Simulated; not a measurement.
# Zn3Cd2O5: from a guess to a relaxed structure, part 3 of 4

Where does this trial cell of Zn3Cd2O5 go when cell and atoms are let free?

DFT PBE, scalar-relativistic, plane waves, PAW. The steps go on from the part before.

## 5. Spin check on a coarse mesh

The input, input.yaml:

```yaml
crystal:
  lattice:
    - [-1.690622708, 1.690622708, 12.2086689593]
    - [1.690622708, -1.690622708, 12.2086689593]
    - [1.690622708, 1.690622708, -12.2086689593]
  atoms:
    - { symbol: Zn, position: [0.0, 0.0, 0.0] }
    - { symbol: Zn, position: [0.589384508, 0.589384508, 0.0] }
    - { symbol: Zn, position: [0.410615492, 0.410615492, 0.0] }
    - { symbol: Cd, position: [0.1921495275, 0.1921495275, 0.0] }
    - { symbol: Cd, position: [0.8078504725, 0.8078504725, 0.0] }
    - { symbol: O, position: [0.5446672062, 0.0446672062, 0.5], spin: 1.0 }
    - { symbol: O, position: [0.1338680542, 0.6338680542, 0.5], spin: 1.0 }
    - { symbol: O, position: [0.75, 0.25, 0.5], spin: 1.0 }
    - { symbol: O, position: [0.3661319458, 0.8661319458, 0.5], spin: 1.0 }
    - { symbol: O, position: [0.9553327938, 0.4553327938, 0.5], spin: 1.0 }
basis:
  ecutwfc: 420
kpoints:
  mp_grid: { grid: [8, 8, 8] }
hamiltonian:
  xc: pbe
scf:
  occupations: { method: gaussian, width: 0.1 }
  lower_state_search: "off"
output:
  forces: true
  stress: true
  eigenvalues: true
  populations: true
magnetization:
  spin_polarized: true
```

Command:

```console
$ dft run input.yaml --threads 4 --pin off --max-ram 8192MiB --backend cpu --events-out ev --progress --plain --runs-dir out
```

Log (excerpt; [...] marks lines left out):

```text
[...]
SCF converged after 15 iterations
Magnetization: -0.0000 μB (53.0000 up, 53.0000 down)
Absolute magnetization: 0.0000 μB (∫|ρ↑−ρ↓|, with the PAW one-centre terms)
Spin contamination: 0.0000 ħ² per cell (⟨S²⟩ above its minimum at these occupations)
[...]
Free energy (F): -29303.141423 eV
[...]
E sigma→0 (E₀):  -29303.141132 eV
Entropy (-TS):   -0.000582 eV (-0.058 meV/atom)
Fermi energy:    7.806889 eV
[...]
--- Löwdin populations: 10 sites ---
  site symbol       q [e]    m [muB]
     0     Zn     10.5896     0.0000
     1     Zn     10.5872     0.0000
     2     Zn     10.5872     0.0000
     3     Cd     18.6299    -0.0000
     4     Cd     18.6299    -0.0000
     5      O      7.2311    -0.0000
     6      O      7.2071    -0.0000
     7      O      7.1845     0.0000
     8      O      7.2071    -0.0000
     9      O      7.2311    -0.0000
  spilling = 0.008637 (of n_electrons = 106.000000)
```

Wall time 47 s (4 threads of Arm Neoverse V2, shared host); peak memory 1 GiB.

Site by site:

```tsv
atom	Löwdin electrons
Zn1	10.59
Zn2	10.59
Zn3	10.59
Cd4	18.63
Cd5	18.63
O6	7.23
O7	7.21
O8	7.18
O9	7.21
O10	7.23
```

The Löwdin counts miss 0.92 of the 106 electrons, which the atomic orbitals do not span, so they are no charges.

The same cell is solved with trial moments on O. The largest site moment that stays is 0.00 μB and the cell's total 0.00 μB. The workflow keeps spin only above 0.25 μB on a site, so the next run goes without spin.

## 6. Final relaxation

The end of the coarse run is made exact in the group found at a tolerance of 0.06 Å and reduced to its primitive cell.

The input, input.yaml:

```yaml
crystal:
  lattice:
    - [-1.690622708, 1.690622708, 12.2086689593]
    - [1.690622708, -1.690622708, 12.2086689593]
    - [1.690622708, 1.690622708, -12.2086689593]
  atoms:
    - { symbol: Zn, position: [0.0, 0.0, 0.0] }
    - { symbol: Zn, position: [0.589384508, 0.589384508, 0.0] }
    - { symbol: Zn, position: [0.410615492, 0.410615492, 0.0] }
    - { symbol: Cd, position: [0.1921495275, 0.1921495275, 0.0] }
    - { symbol: Cd, position: [0.8078504725, 0.8078504725, 0.0] }
    - { symbol: O, position: [0.5446672062, 0.0446672062, 0.5] }
    - { symbol: O, position: [0.1338680542, 0.6338680542, 0.5] }
    - { symbol: O, position: [0.75, 0.25, 0.5] }
    - { symbol: O, position: [0.3661319458, 0.8661319458, 0.5] }
    - { symbol: O, position: [0.9553327938, 0.4553327938, 0.5] }
basis:
  ecutwfc: 420
kpoints:
  mp_grid: { grid: [16, 16, 16] }
hamiltonian:
  xc: pbe
scf:
  occupations: { method: gaussian, width: 0.1 }
output:
  forces: true
  stress: true
  eigenvalues: true
  write_density: true
  write_potential: true
  elf: true
  volumetric_format: npy
relax:
  adjacent_minimum: "off"
  f_tol: 0.01
  max_steps: 80
  cell: { stress_tol: 0.05 }
```

Command:

```console
$ dft run input.yaml --threads 4 --pin off --max-ram 8192MiB --backend cpu --events-out ev --progress --plain --runs-dir out
```

Log:

```text
Warning: RAYON_NUM_THREADS=4 ignored (pool sized by the plan → 4); use --threads N
basis.fft_grid_basis auto: the FFT boxes are laid along the combinations [[1, -1, 0], [0, 1, 0], [1, 0, 1]] of the cell's own vectors, 4.782, 12.441 and 3.381 Å long. The dense box has 32×90×24 points. Along the cell's own vectors, as sized, it would have 90×90×90, 10.55 times as many. Of the 8 symmetry operations that the crystal satisfies within crystal.symmetry.tolerance (time reversal apart; of a slab, those that keep its plane) the dense box along the cell's own vectors carries 8, and the one as laid loses 7 of those. basis.fft_grid_basis: typed keeps the cell's own vectors: state it where this run's energies or levels are differenced outside the engine with another run's, or held beside a run that keeps those vectors. Those combinations have planes normal to reciprocal vector 3, as the cell's own vectors have. Each planar average written beside output.write_density, output.write_potential has a row for each plane of the box: 24. The volumetric files lie along those combinations, not along the cell's own vectors: a cube or XSF file states them, and fields.json those of NumPy files.
[... 10 set-up lines as earlier in the session ...]
Crystal: 10 atoms, lattice volume = 139.580 Å³
Basis set: ecut = 420 eV, 2733 PW (Γ), FFT grids on a1−a2, a2, a1+a3, exchange–correlation on 64×180×48 points (8 copies of the dense FFT grid, shifted against one another)
Bands: 64, of which v1, the nominal top of the filled ones, is band 53 counted from 1 (52 counted from 0)
[... 2 set-up lines as earlier in the session ...]
k-points: 349 of 4096 (time reversal used)
[... 10 set-up lines as earlier in the session ...]
SCF iter   1: F=—  HF=-29303.140365 eV  |F-HF|=—  |Δ(HF+E_count)|=         —  Δρ=9.78e-4  dr2=6.19e-3  ethr=1.77e-3  ⟨swp⟩=5.8  Hψ=77469  notcnv=0  defer=271
preconditioner: auto → Kerker (q_TF=auto, 2.606 Å⁻¹)  [metal: Δε(μ)=0.061 eV  Ē_g=12.462 eV  σ=0.100 eV  W_gap=0.33  n_scr=42 (ndim 8)  ℏωp=29.8 eV  f_vac=0.065  D(μ)=0.04/eV (n_scr^D=0)]
SCF iter   2: F=—  HF=-29303.143501 eV  |F-HF|=—  |Δ(HF+E_count)|=   3.14e-3  Δρ=6.08e-4  dr2=4.40e-3  ethr=5.84e-6  ⟨swp⟩=2.1  Hψ=38038  notcnv=0  defer=435
SCF iter   3: F=—  HF=-29303.143589 eV  |F-HF|=—  |Δ(HF+E_count)|=   8.80e-5  Δρ=5.14e-4  dr2=3.52e-3  ethr=4.15e-6  ⟨swp⟩=1.7  Hψ=27309  notcnv=0  defer=435
SCF iter   4: F=—  HF=-29303.143019 eV  |F-HF|=—  |Δ(HF+E_count)|=   5.70e-4  Δρ=3.62e-4  dr2=1.63e-3  ethr=3.32e-6  ⟨swp⟩=1.8  Hψ=26994  notcnv=0  defer=435
SCF iter   5: F=—  HF=-29303.142855 eV  |F-HF|=—  |Δ(HF+E_count)|=   1.64e-4  Δρ=3.15e-4  dr2=5.33e-4  ethr=1.53e-6  ⟨swp⟩=1.6  Hψ=21535  notcnv=0  defer=435
SCF iter   6: F=—  HF=-29303.142797 eV  |F-HF|=—  |Δ(HF+E_count)|=   5.78e-5  Δρ=1.95e-4  dr2=1.64e-4  ethr=5.03e-7  ⟨swp⟩=2.1  Hψ=30935  notcnv=0  defer=435
SCF iter   7: F=—  HF=-29303.142800 eV  |F-HF|=—  |Δ(HF+E_count)|=   3.38e-6  Δρ=8.41e-5  dr2=1.77e-5  ethr=1.54e-7  ⟨swp⟩=2.6  Hψ=31102  notcnv=0  defer=435
SCF iter   8: F=—  HF=-29303.142865 eV  |F-HF|=—  |Δ(HF+E_count)|=   6.51e-5  Δρ=6.50e-5  dr2=6.10e-6  ethr=1.67e-8  ⟨swp⟩=2.0  Hψ=34940  notcnv=0  defer=436
SCF iter   9: F=—  HF=-29303.142866 eV  |F-HF|=—  |Δ(HF+E_count)|=   1.41e-7  Δρ=3.16e-5  dr2=1.42e-6  ethr=5.76e-9  ⟨swp⟩=2.0  Hψ=35581  notcnv=0  defer=438
SCF iter  10: F=—  HF=-29303.142866 eV  |F-HF|=—  |Δ(HF+E_count)|=   1.35e-7  Δρ=9.18e-6  dr2=1.52e-7  ethr=1.34e-9  ⟨swp⟩=2.0  Hψ=33645  notcnv=0  defer=439
SCF iter  11: F=-29303.142866 eV  HF=-29303.142866 eV  |F-HF|=4.37e-8  |Δ(HF+E_count)|=   1.40e-7  Δρ=7.33e-6  dr2=5.64e-8  ethr=9.43e-11  ⟨swp⟩=13.0  Hψ=150112  notcnv=0
SCF 1 converged in 11 iterations: F = -29303.142866 eV  dr2 = 5.64e-8
relax step   1: F+E_penalty+E_count = -29303.14286574 eV  Δ(F+E_penalty+E_count) = +0.000e0 eV  max|allowed force component| = 2.300e-2 eV/Å  Δτ_max = 0.0000 Å  P = +0.166 GPa  Ω = 139.580 Å³  (11 SCF iters, dr2 threshold 1.00e-7 eV, accepted)
Crystal: 10 atoms, lattice volume = 139.757 Å³
[... 2 set-up lines as earlier in the session ...]
iter 1 solved again at ethr=1.76e-7 eV; its pass at ethr=3.10e-3 eV (dr2=1.86e-4 eV) is discarded
SCF iter   1: F=—  HF=-29303.142513 eV  |F-HF|=—  |Δ(HF+E_count)|=         —  Δρ=4.99e-4  dr2=1.90e-4  ethr=1.76e-7  ⟨swp⟩=2.3  Hψ=88468  notcnv=0
preconditioner: auto → Kerker (q_TF=auto, 2.605 Å⁻¹)  [metal: Δε(μ)=0.064 eV  Ē_g=12.444 eV  σ=0.100 eV  W_gap=0.34  n_scr=42 (ndim 8)  ℏωp=29.8 eV  f_vac=0.065  D(μ)=0.04/eV (n_scr^D=0)]
SCF iter   2: F=—  HF=-29303.142484 eV  |F-HF|=—  |Δ(HF+E_count)|=   2.91e-5  Δρ=2.48e-4  dr2=5.00e-5  ethr=1.76e-7  ⟨swp⟩=2.2  Hψ=36833  notcnv=0
SCF iter   3: F=—  HF=-29303.142514 eV  |F-HF|=—  |Δ(HF+E_count)|=   3.04e-5  Δρ=8.26e-5  dr2=1.31e-5  ethr=4.72e-8  ⟨swp⟩=2.0  Hψ=34351  notcnv=0
SCF iter   4: F=—  HF=-29303.142513 eV  |F-HF|=—  |Δ(HF+E_count)|=   1.01e-6  Δρ=2.77e-5  dr2=3.51e-6  ethr=1.24e-8  ⟨swp⟩=2.0  Hψ=32767  notcnv=0
SCF iter   5: F=—  HF=-29303.142513 eV  |F-HF|=—  |Δ(HF+E_count)|=   1.37e-7  Δρ=2.19e-5  dr2=1.85e-6  ethr=3.31e-9  ⟨swp⟩=2.0  Hψ=32763  notcnv=0
SCF iter   6: F=—  HF=-29303.142513 eV  |F-HF|=—  |Δ(HF+E_count)|=   2.99e-7  Δρ=8.61e-6  dr2=1.08e-6  ethr=1.74e-9  ⟨swp⟩=2.0  Hψ=32469  notcnv=0
SCF iter   7: F=—  HF=-29303.142513 eV  |F-HF|=—  |Δ(HF+E_count)|=   1.04e-7  Δρ=7.85e-6  dr2=4.69e-7  ethr=1.01e-9  ⟨swp⟩=1.0  Hψ=22336  notcnv=0
SCF iter   8: F=—  HF=-29303.142513 eV  |F-HF|=—  |Δ(HF+E_count)|=   6.51e-8  Δρ=6.39e-6  dr2=2.60e-7  ethr=4.42e-10  ⟨swp⟩=2.7  Hψ=36117  notcnv=0
SCF iter   9: F=-29303.142513 eV  HF=-29303.142513 eV  |F-HF|=4.60e-8  |Δ(HF+E_count)|=   2.76e-8  Δρ=3.85e-6  dr2=6.45e-8  ethr=8.37e-11  ⟨swp⟩=5.8  Hψ=132802  notcnv=0
SCF 2 converged in 9 iterations: F = -29303.142513 eV  dr2 = 6.45e-8
relax step   2: F+E_penalty+E_count = -29303.14251256 eV  Δ(F+E_penalty+E_count) = +3.532e-4 eV  max|allowed force component| = 3.963e-3 eV/Å  Δτ_max = 0.0042 Å  P = +0.009 GPa  Ω = 139.757 Å³  energy of the carried Pulay correction = -6.255e-4 eV  (9 SCF iters, dr2 threshold 8.87e-8 eV, accepted)
[... 1 set-up line as earlier in the session ...]
iter 1 solved again at ethr=4.62e-8 eV; its pass at ethr=3.10e-3 eV (dr2=4.90e-5 eV) is discarded
SCF iter   1: F=—  HF=-29303.143076 eV  |F-HF|=—  |Δ(HF+E_count)|=         —  Δρ=3.62e-5  dr2=1.26e-7  ethr=4.62e-8  ⟨swp⟩=3.0  Hψ=141196  notcnv=0
preconditioner: auto → Kerker (q_TF=auto, 2.605 Å⁻¹)  [metal: Δε(μ)=0.064 eV  Ē_g=12.444 eV  σ=0.100 eV  W_gap=0.34  n_scr=42 (ndim 8)  ℏωp=29.8 eV  f_vac=0.064  D(μ)=0.04/eV (n_scr^D=0)]
SCF iter   2: F=—  HF=-29303.143134 eV  |F-HF|=—  |Δ(HF+E_count)|=   5.80e-5  Δρ=1.87e-5  dr2=7.17e-8  ethr=1.19e-10  ⟨swp⟩=2.3  Hψ=36734  notcnv=0
SCF iter   3: F=—  HF=-29303.143141 eV  |F-HF|=—  |Δ(HF+E_count)|=   6.45e-6  Δρ=7.16e-6  dr2=3.87e-8  ethr=6.77e-11  ⟨swp⟩=2.0  Hψ=32723  notcnv=0
SCF iter   4: F=—  HF=-29303.143142 eV  |F-HF|=—  |Δ(HF+E_count)|=   1.07e-6  Δρ=1.43e-6  dr2=2.61e-8  ethr=3.65e-11  ⟨swp⟩=2.0  Hψ=31519  notcnv=0
SCF iter   5: F=—  HF=-29303.143142 eV  |F-HF|=—  |Δ(HF+E_count)|=   1.15e-8  Δρ=1.49e-6  dr2=1.69e-8  ethr=2.46e-11  ⟨swp⟩=2.5  Hψ=28491  notcnv=0
SCF iter   6: F=—  HF=-29303.143142 eV  |F-HF|=—  |Δ(HF+E_count)|=   1.04e-8  Δρ=9.93e-7  dr2=3.62e-9  ethr=1.60e-11  ⟨swp⟩=2.5  Hψ=33616  notcnv=0
SCF iter   7: F=—  HF=-29303.143142 eV  |F-HF|=—  |Δ(HF+E_count)|=   1.11e-8  Δρ=9.88e-7  dr2=2.50e-9  ethr=3.41e-12  ⟨swp⟩=2.6  Hψ=33369  notcnv=0
SCF iter   8: F=—  HF=-29303.143142 eV  |F-HF|=—  |Δ(HF+E_count)|=   1.86e-9  Δρ=4.34e-7  dr2=4.60e-10  ethr=2.35e-12  ⟨swp⟩=2.0  Hψ=24620  notcnv=0
SCF iter   9: F=-29303.143142 eV  HF=-29303.143142 eV  |F-HF|=1.09e-11  |Δ(HF+E_count)|=   1.63e-9  Δρ=1.27e-7  dr2=5.41e-11  ethr=1.00e-12  ⟨swp⟩=4.4  Hψ=98576  notcnv=0
SCF 3 converged in 9 iterations: F = -29303.143142 eV  dr2 = 5.41e-11
relax step   3: F+E_penalty+E_count = -29303.14314172 eV  Δ(F+E_penalty+E_count) = -6.292e-4 eV  max|allowed force component| = 3.925e-3 eV/Å  Δτ_max = 0.0000 Å  P = +0.016 GPa  Ω = 139.757 Å³  stress off target by 4.21e-2 GPa  SCF on the basis re-selected at this cell (its energy is not comparable with the rows above)  (9 SCF iters)
basis re-selected at this cell: Δ(F+E_penalty+E_count) = -6.292e-4 eV, ΔP = +0.007 GPa vs the last step (what re-selecting the basis moved, of the pressure what is left beyond the Pulay correction that the steps carried, after the strain that the cell walked since its last selection, with what the two solves' SCF thresholds leave and, on support functions, any second-order correction that the steps lacked; it is no measure of the basis error at this ecutwfc). This SCF's stress stands 4.21e-2 GPa from its target on what of the cell is left free (relax.cell.stress_tol is 5.00e-2 GPa) and its largest allowed force component is 3.92e-3 eV/Å (relax.f_tol is 1.00e-2 eV/Å): within both
SCF converged after 9 iterations
Free energy (F): -29303.143142 eV
Harris-Foulkes:  -29303.143142 eV  (|F-HF|=1.09e-11)
Internal energy: -29303.142942 eV  (E = F + TS)
E sigma→0 (E₀):  -29303.143042 eV
Entropy (-TS):   -0.000200 eV (-0.020 meV/atom)
Fermi energy:    7.809852 eV
--- Per-component energies (eV) ---
  E_band       = -827.249021
  E_kinetic    = 2271.103283
  E_local      = -13532.088289  (includes V_loc(G=0)·N_el)
  E_nonlocal   = 2168.760503
  E_hartree    = 5900.822362
  E_xc         = -1127.909873
  E_vxc        = -1062.191259  (∫ρ·V_xc dr)
  E_paw        = -14455.364031  (= ΣΔE_a)
  E_vpaw       = -2474.489116  (= ΣTr[D̂ρ^β])
  E_aug_tail   = 0.010886  (compensation charges beyond the density's cutoff)
  E_ewald      = -10528.477785
  E_smearing   = -0.000200  (= −TS)
  E_closure    = 0.000000  (closes the sum)
  Σ components = -29303.143142   (vs F -29303.143142, Δ=0.00e0)
--- Forces (eV/Å), atoms counted from 1 ---
  atom   1  Zn    -0.00000000     0.00000000    -0.00000000
  atom   2  Zn    -0.00000000     0.00000000     0.00026863
  atom   3  Zn    -0.00000000     0.00000000    -0.00026863
  atom   4  Cd    -0.00000000     0.00000000     0.00177212
  atom   5  Cd     0.00000000     0.00000000    -0.00177212
  atom   6  O      0.00000000     0.00000000    -0.00392468
  atom   7  O      0.00000000     0.00000000    -0.00274181
  atom   8  O      0.00000000     0.00000000    -0.00000000
  atom   9  O      0.00000000     0.00000000     0.00274181
  atom  10  O      0.00000000    -0.00000000     0.00392468
  max |Σ_I F_I| component: 2.78e-17 eV/Å
--- Stress (GPa, compression-positive) ---
        0.042145       0.000000       0.000000
        0.000000       0.042145       0.000000
        0.000000       0.000000      -0.037633
  P = ⅓ Tr σ = 0.0156 GPa (0.156 kbar)
--- Band table (eV; the first three rows and the last of 349) ---
  k-point 0: bands = ["-92.7131", "-92.7130", "-53.8327", "-53.8327", "-53.8259", "-53.8259", "-53.7559", "-53.7537", "-9.7989", "-9.4994", "-9.2892", "-9.0668", "-9.0576", "0.3337", "0.6871", "0.7250", "0.7250", "0.7927", "1.0629", "1.0629", "1.1372", "1.4098", "1.4493", "1.9785", "2.1706", "2.2799", "2.2799", "2.5340", "2.5340", "2.5771", "2.7292", "2.8156", "2.8156", "3.3462", "3.3523", "3.3535", "3.4263", "3.4869", "4.5371", "4.9647", "5.7267", "5.7267", "5.9988", "6.0224", "6.1102", "6.1102", "7.0170", "7.0170", "7.0885", "7.0885", "7.5531", "7.6651", "7.6651", "7.7652", "10.1498", "10.2504", "12.5480", "12.6312", "15.0952", "16.1634", "17.9805", "17.9982", "19.2366", "19.4010"]
  k-point 1: bands = ["-92.7131", "-92.7130", "-53.8330", "-53.8329", "-53.8261", "-53.8261", "-53.7558", "-53.7537", "-9.7733", "-9.4823", "-9.2765", "-9.0621", "-9.0578", "0.3655", "0.6851", "0.7245", "0.7517", "0.8117", "1.0315", "1.0789", "1.1908", "1.3981", "1.4265", "2.0132", "2.1923", "2.2648", "2.2945", "2.5124", "2.5285", "2.6043", "2.7614", "2.8102", "2.8322", "3.3414", "3.3580", "3.3738", "3.4243", "3.4733", "4.4919", "4.8785", "5.6580", "5.7128", "5.7627", "5.8915", "6.0897", "6.1608", "6.9334", "6.9856", "7.0882", "7.1137", "7.1460", "7.5698", "7.6019", "8.3772", "10.2883", "10.4124", "12.7283", "12.7860", "15.1343", "16.1696", "17.8479", "17.8642", "18.6052", "18.8892"]
  k-point 2: bands = ["-92.7130", "-92.7129", "-53.8337", "-53.8336", "-53.8269", "-53.8268", "-53.7556", "-53.7537", "-9.7000", "-9.4336", "-9.2409", "-9.0583", "-9.0486", "0.4566", "0.6785", "0.7284", "0.8180", "0.8530", "1.0260", "1.1312", "1.2603", "1.3629", "1.3792", "2.0950", "2.2476", "2.2510", "2.3434", "2.4732", "2.5284", "2.6551", "2.8090", "2.8230", "2.9005", "3.3162", "3.3762", "3.3840", "3.4343", "3.4566", "4.3717", "4.6701", "5.3836", "5.4321", "5.6218", "5.6754", "6.0762", "6.1202", "6.5741", "6.7011", "6.8149", "7.0734", "7.2709", "7.4154", "7.5358", "9.0922", "10.6876", "10.8615", "13.1998", "13.2237", "15.2472", "16.1658", "17.5256", "17.5384", "17.8665", "18.1414"]
  k-point 348: bands = ["-92.7131", "-92.7130", "-53.8327", "-53.8327", "-53.8259", "-53.8259", "-53.7559", "-53.7537", "-9.7952", "-9.5216", "-9.2062", "-9.1791", "-9.0099", "0.3351", "0.6817", "0.7249", "0.7249", "0.7953", "1.0629", "1.0629", "1.1375", "1.4098", "1.4493", "1.9775", "2.1721", "2.2844", "2.2844", "2.5217", "2.5217", "2.5678", "2.7481", "2.8250", "2.8250", "3.3461", "3.3535", "3.3620", "3.4263", "3.4869", "4.3962", "5.3718", "5.4064", "5.6488", "5.6488", "6.3808", "6.3808", "6.5889", "6.5889", "6.7193", "6.7397", "7.4318", "7.4318", "7.5563", "7.5563", "8.6797", "9.0122", "11.4517", "11.6567", "12.9295", "15.1509", "16.5709", "16.8594", "18.9817", "19.2739", "19.6454"]
--- Relaxed structure (2 steps of the walk, 2 accepted, 1 SCFs on fresh bases) ---
  F+E_penalty+E_count = -29303.14314172 eV   max|allowed force component| = 3.925e-3 eV/Å   (the final SCF, on the basis selected at the relaxed cell)
  cell:  # Å, volume = 139.7575 Å³
    - [-1.6918478921378381, 1.6918478921378381, 12.206537564871786]
    - [1.6918478921378381, -1.6918478921378381, 12.206537564871786]
    - [1.6918478921378381, 1.6918478921378381, -12.206537564871786]
  atoms:
    - { symbol: Zn, position: [-4.440296383249908e-21, -4.440296383249906e-21, 3.915944197663717e-36] }
    - { symbol: Zn, position: [0.5892619461968156, 0.5892619461968156, 3.738707455582794e-35] }
    - { symbol: Zn, position: [0.4107380538031843, 0.4107380538031843, 7.342049878505352e-35] }
    - { symbol: Cd, position: [0.19205396613520326, 0.19205396613520326, -9.171850292449274e-36] }
    - { symbol: Cd, position: [0.8079460338647967, 0.8079460338647967, 1.3421922071574427e-34] }
    - { symbol: O, position: [0.5445962727180748, 0.04459627271807484, 0.49999999999999994] }
    - { symbol: O, position: [0.13369635111527114, 0.6336963511152711, 0.49999999999999994] }
    - { symbol: O, position: [0.7499999999999999, 0.25, 0.49999999999999994] }
    - { symbol: O, position: [0.3663036488847289, 0.8663036488847289, 0.49999999999999994] }
    - { symbol: O, position: [0.9554037272819252, 0.4554037272819253, 0.49999999999999994] }
```

Wall time 5.4 min (4 threads of Arm Neoverse V2, shared host); peak memory 2.2 GiB.

The steps of the relaxation:

```csv
step,energy from step 1 (eV/cell),largest force component (eV/Å),pressure (GPa),volume (Å³)
1,0.0000,0.0230,0.17,139.58
2,0.0004,0.0040,0.01,139.76
3,-0.0003,0.0039,0.02,139.76
```

Step 1 is the start. Step 3 repeats the geometry before it on a plane-wave basis chosen anew for that cell, so its energy need not be comparable with the rows above.

Lengths and angles in the start's conventional setting:

|  | before | after | change |
| --- | --- | --- | --- |
| a (Å) | 3.381 | 3.384 | +0.1 % |
| b (Å) | 3.381 | 3.384 | +0.1 % |
| c (Å) | 24.417 | 24.413 | 0.0 % |
| volume (Å³/atom) | 13.96 | 13.98 | +0.1 % |
| shortest distance (Å) | 2.009 | 2.010 | 0.0 % |
| space group (0.01 Å) | I-4m2 | I-4m2 | same |

Forces and stress were held to the start's 8 operations: a distortion of lower symmetry was not tested.

Axes a, b and c in the maps are those of this run's conventional cell (a, b, c = 3.384, 3.384, 24.413 Å).

Density in a lattice plane of the grid's cell (edges 3.38 and 24.41 Å, at 0.000 of the third edge), which holds Zn and Cd and O.

Ten even steps from '0' (0.02 e/Å³) to '9' (46.25 e/Å³):
```
000100
000000
000000
410001
000100
000000
000000
500000
000100
000000
000000
500000
000000
000000
000000
410001
000000
000000
000000
900000
```
Columns run along the first of these edges and rows up along the second, over one cell in 6 and 20 even steps from the bottom left corner. Atoms in the plane (fractional): Zn at (0.00, 0.00), Zn at (0.00, 0.59), Zn at (0.00, 0.41), Cd at (0.00, 0.19), Cd at (0.00, 0.81), O at (0.50, 0.54), O at (0.50, 0.13), O at (0.50, 0.75), O at (0.50, 0.37), O at (0.50, 0.96).

ELF in the same plane.

Ten even steps from '0' (0.00) to '9' (0.85):
```
139393
001110
211011
961216
039393
001210
000000
011111
129492
002520
110001
004840
039893
000000
000000
962026
219891
016861
100000
001510
```
Columns run along the first of these edges and rows up along the second, over one cell in 6 and 20 even steps from the bottom left corner. Atoms in the plane (fractional): Zn at (0.00, 0.00), Zn at (0.00, 0.59), Zn at (0.00, 0.41), Cd at (0.00, 0.19), Cd at (0.00, 0.81), O at (0.50, 0.54), O at (0.50, 0.13), O at (0.50, 0.75), O at (0.50, 0.37), O at (0.50, 0.96).

Both are smooth fields of the valence electrons: close to the nuclei they are not physical.

The highest ELF values outside the cores: 0.84 in the shell around O, 0.6 Å from O.

(Continued in part 4 of 4.)
